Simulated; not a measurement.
# Fe (Im-3m): the volume at zero pressure, part 2 of 2

Where does the pressure of Fe (Im-3m) vanish? The run doesn't test whether this is the element's stable form.

DFT PBEsol, scalar-relativistic, plane waves, PAW. The steps go on from the part before.

### 4 A new volume, run 3

The COD entry's cell or inner coordinates are ideal or old and differ from later refinements, so a difference from it is no clean test against experiment.

Input file input.yaml:

```yaml
crystal:
  lattice:
    - [-1.3949057342, 1.3949057342, 1.3949057342]
    - [1.3949057342, -1.3949057342, 1.3949057342]
    - [1.3949057342, 1.3949057342, -1.3949057342]
  atoms:
    - { symbol: Fe, position: [0.0, 0.0, 0.0], spin: 2.37 }
basis:
  ecutwfc: 420
  ecutrho_ratio: 4
kpoints:
  mp_grid: { grid: [22, 22, 22] }
hamiltonian:
  xc: pbesol
scf:
  occupations: { method: gaussian, width: 0.05 }
output:
  forces: true
  stress: true
  eigenvalues: true
  populations: true
magnetization:
  spin_polarized: true
```

Run with:

```console
dft run input.yaml --threads 1 --pin off --max-ram 2560MiB --backend cpu --events-out ev --progress --plain --runs-dir out
```

Log:

```text
Warning: RAYON_NUM_THREADS=1 ignored (pool sized by the plan → 1); use --threads N
Engine: dft, x86_64-unknown-linux-gnu
Pseudopotentials: kind: paw
Pseudopotential: Fe, paw, valence charge 16, recommended cutoff 420 eV (normal), Fe.paw
Functional definition: PBEsol
  exchange = pbesol_x
  correlation = pbesol_c
Crystal: 1 atoms, lattice volume = 10.857 Å³
Basis set: ecut = 420 eV, 201 PW (Γ), exchange–correlation on 36×36×36 points (8 copies of the dense FFT grid, shifted against one another)
Bands: 14, of which v1, the nominal top of the filled ones, is band 8 counted from 1 (7 counted from 0)
Symmetry: 48 space group operations
Space group: Im-3m (ITA 229), of the structure as read, at distance tolerance 2.2e-5 Å
Magnetic group: BNS 229.140 (UNI 1642), of the structure as read, at distance tolerance 2.2e-5 Å
k-points: 328 of 10648
Non-local potential: Fe, projectors of the file, l = 0: 3, l = 1: 2, l = 2: 3, l = 3: 1
PAW form: soft (Blöchl's): semilocal exchange-correlation on the pseudo side does not see the compensation charge
PAW frozen core: Fe, regenerated for the run's functional, and the local potential with it (the file was generated under x = pbe(κ = 0.804, μ = 0.2195149727645171), c = pbe(β = 0.06672455060314922))
PAW one-centre angular grid: Fe, 590 points (default); XC on 64 Gauss nodes
Initial density: superposition of atomic densities (chi_scale 0.1, normalization cell)
Starting moments: Σ|m| = 2.37 μB on 1 of 1 site
Initial wavefunctions: pseudopotential atomic-orbital guess
Functional: x = pbesol(κ = 0.804, μ = 0.12345679012345678), c = pbesol(β = 0.046)
SCF iter   1: F=—  HF=-4449.119495 eV  |F-HF|=—  |Δ(HF+E_count)|=         —  Δρ=1.03e-1 (↑1.03e-1 ↓8.53e-2)  dr2=2.26e0  dr2_m=9.98e-2  M=1.977 μB ∫|m|=1.996 μB  β_m=0.30  ethr=3.10e-3  ⟨swp⟩=5.1  Hψ=44156  notcnv=0
Mixer restart at iter 1: flushing history
preconditioner: auto → none  [metal: Δε(μ)=0.002 eV  Ē_g=14.879 eV  σ=0.050 eV  W_gap=0.03  n_scr=0 (ndim 8)  ℏωp=31.9 eV  f_vac=0.000  D(μ)=1.28/eV (n_scr^D=18)]
SCF iter   2: F=—  HF=-4448.168515 eV  |F-HF|=—  |Δ(HF+E_count)|=   9.51e-1  Δρ=4.16e-2 (↑4.16e-2 ↓2.30e-2)  dr2=4.17e-2  dr2_m=8.97e-2  M=2.155 μB ∫|m|=2.204 μB  β_m=0.28  ethr=3.10e-3  ⟨swp⟩=3.5  Hψ=23359  notcnv=0  defer=846
SCF iter   3: F=—  HF=-4448.404817 eV  |F-HF|=—  |Δ(HF+E_count)|=   2.36e-1  Δρ=2.25e-2 (↑2.25e-2 ↓2.05e-2)  dr2=4.12e-3  dr2_m=4.27e-2  M=2.130 μB ∫|m|=2.184 μB  β_m=0.63  ethr=2.60e-4  ⟨swp⟩=3.1  Hψ=18856  notcnv=0  defer=850
SCF iter   4: F=—  HF=-4448.824228 eV  |F-HF|=—  |Δ(HF+E_count)|=   4.19e-1  Δρ=1.46e-2 (↑1.46e-2 ↓3.01e-3)  dr2=2.26e-2  dr2_m=3.99e-3  M=2.132 μB ∫|m|=2.210 μB  β_m=0.81  ethr=2.57e-5  ⟨swp⟩=2.8  Hψ=19416  notcnv=0  defer=850
SCF iter   5: F=—  HF=-4448.848392 eV  |F-HF|=—  |Δ(HF+E_count)|=   2.42e-2  Δρ=2.75e-3 (↑2.75e-3 ↓8.55e-4)  dr2=3.21e-4  dr2_m=2.89e-4  M=2.131 μB ∫|m|=2.215 μB  β_m=0.91  ethr=2.57e-5  ⟨swp⟩=2.3  Hψ=18998  notcnv=0  defer=828
SCF iter   6: F=—  HF=-4448.848226 eV  |F-HF|=—  |Δ(HF+E_count)|=   1.65e-4  Δρ=4.88e-4 (↑3.75e-4 ↓4.88e-4)  dr2=5.86e-5  dr2_m=1.04e-6  M=2.130 μB ∫|m|=2.214 μB  β_m=0.95  ethr=2.01e-6  ⟨swp⟩=2.2  Hψ=15174  notcnv=0  defer=825
SCF iter   7: F=—  HF=-4448.848282 eV  |F-HF|=—  |Δ(HF+E_count)|=   5.51e-5  Δρ=7.38e-5 (↑7.38e-5 ↓6.04e-5)  dr2=1.49e-6  dr2_m=1.11e-8  M=2.130 μB ∫|m|=2.214 μB  β_m=0.95  ethr=3.67e-7  ⟨swp⟩=2.1  Hψ=11194  notcnv=0  defer=825
SCF iter   8: F=—  HF=-4448.848282 eV  |F-HF|=—  |Δ(HF+E_count)|=   5.64e-7  Δρ=7.28e-6 (↑7.28e-6 ↓3.78e-6)  dr2=1.06e-8  dr2_m=3.84e-10  M=2.130 μB ∫|m|=2.214 μB  β_m=0.97  ethr=9.31e-9  ⟨swp⟩=2.3  Hψ=12659  notcnv=0  defer=825
SCF iter   9: F=-4448.848282 eV  HF=-4448.848282 eV  |F-HF|=1.84e-10  |Δ(HF+E_count)|=   2.52e-9  Δρ=1.46e-6 (↑1.46e-6 ↓2.90e-7)  dr2=1.83e-10  dr2_m=4.90e-11  M=2.130 μB ∫|m|=2.214 μB  ethr=6.62e-11  ⟨swp⟩=5.1  Hψ=35254  notcnv=0
SCF 1 converged in 9 iterations: F = -4448.848282 eV  dr2 = 1.83e-10
SCF converged after 9 iterations
Magnetization: 2.1296 μB (9.0648 up, 6.9352 down)
Absolute magnetization: 2.2145 μB (∫|ρ↑−ρ↓|, with the PAW one-centre terms)
Spin contamination: 0.0286 ħ² per cell (⟨S²⟩ above its minimum at these occupations)
Per-site moments (μB) at R_I (Å): [(2.15584461162765, 0.9966196364039717)]
Free energy (F): -4448.848282 eV
Harris-Foulkes:  -4448.848282 eV  (|F-HF|=1.84e-10)
Internal energy: -4448.847331 eV  (E = F + TS)
E sigma→0 (E₀):  -4448.847807 eV
Entropy (-TS):   -0.000951 eV (-0.951 meV/atom)
Fermi energy:    19.453901 eV
--- Per-component energies (eV) ---
  E_band       = -197.425963
  E_kinetic    = 352.072324
  E_local      = -2007.596813  (includes V_loc(G=0)·N_el)
  E_nonlocal   = 219.075752
  E_hartree    = 844.018649
  E_xc         = -117.692283
  E_vxc        = -152.196098  (∫ρ·V_xc dr)
  E_paw        = -1334.559715  (= ΣΔE_a)
  E_vpaw       = -296.818432  (= ΣTr[D̂ρ^β])
  E_aug_tail   = 0.000802  (compensation charges beyond the density's cutoff)
  E_ewald      = -2404.345249
  E_core_change = 0.179202  (= ΣΔE_core)
  E_smearing   = -0.000951  (= −TS)
  E_closure    = -0.000000  (closes the sum)
  Σ components = -4448.848282   (vs F -4448.848282, Δ=0.00e0)
--- Forces (eV/Å), atoms counted from 1 ---
  atom   1  Fe     0.00000000     0.00000000     0.00000000
  max |Σ_I F_I| component: 1.44e-32 eV/Å
--- Stress (GPa, compression-positive) ---
       -0.101802      -0.000000       0.000000
       -0.000000      -0.101802      -0.000000
       -0.000000       0.000000      -0.101802
  P = ⅓ Tr σ = -0.1018 GPa (-1.018 kbar)
--- Band table (eV; the first three rows and the last of 656) ---
  k-point 0 ↑: bands = ["-68.3995", "-34.2796", "-34.2796", "-34.2796", "10.5525", "17.0263", "17.0263", "17.0263", "18.3974", "18.3974", "44.0832", "44.0832", "44.0832", "49.9156"]
  k-point 1 ↑: bands = ["-68.3975", "-34.2898", "-34.2829", "-34.2796", "10.6420", "17.0003", "17.0243", "17.0762", "18.3704", "18.3994", "43.5914", "43.9915", "44.0561", "49.5328"]
  k-point 2 ↑: bands = ["-68.3918", "-34.3194", "-34.2926", "-34.2796", "10.9068", "16.9252", "17.0131", "17.2235", "18.3017", "18.4059", "42.3352", "43.6586", "43.9828", "49.0064"]
  k-point 327 ↓: bands = ["-65.6893", "-32.1696", "-32.1696", "-32.1696", "16.0117", "16.0117", "21.8079", "21.8079", "21.8079", "29.8552", "29.8552", "29.8552", "36.6619", "36.6619"]
--- Löwdin populations: 1 site ---
  site symbol       q [e]    m [muB]
     0     Fe     15.7812     2.1881
  spilling = 0.013677 (of n_electrons = 16.000000)
```

Run time: 12 s. Hardware: 1 thread of Intel Xeon at 2.70GHz, shared host; peak memory 0.4 GiB.

In short: volume 10.857 Å³/atom, pressure -0.10 GPa, metallic, moments in the atoms' spheres Fe 2.16 μB.

### 5 The runs together

```
run  functional  volume (Å³/atom)  pressure (GPa)  energy from the first of its functional (meV/atom)    k mesh
  1      PBEsol            12.019          -18.08                                                 0.0  22×22×22
  2      PBEsol            10.817            0.82                                               -75.6  22×22×22
  3      PBEsol            10.857           -0.10                                               -75.7  22×22×22
```

### 6 Summary of results

What follows sums up all 2 parts. Changes of volume or cell count from the first structure of part 1.

| quantity | value |
| --- | --- |
| volume | 10.857 Å³/atom |
| pressure | -0.10 GPa |
| conventional cell | a = 2.790 Å, b = 2.790 Å, c = 2.790 Å, α = 90.00°, β = 90.00°, γ = 90.00° |
| gap on the mesh | none (metal) |
| moments in the spheres | Fe 2.16 μB |

What this shows: The volume went from 12.02 to 10.86 Å³/atom (-9.7 %), where 0.10 GPa is left. Only the order of the starting moments is followed; others weren't tried in this session.
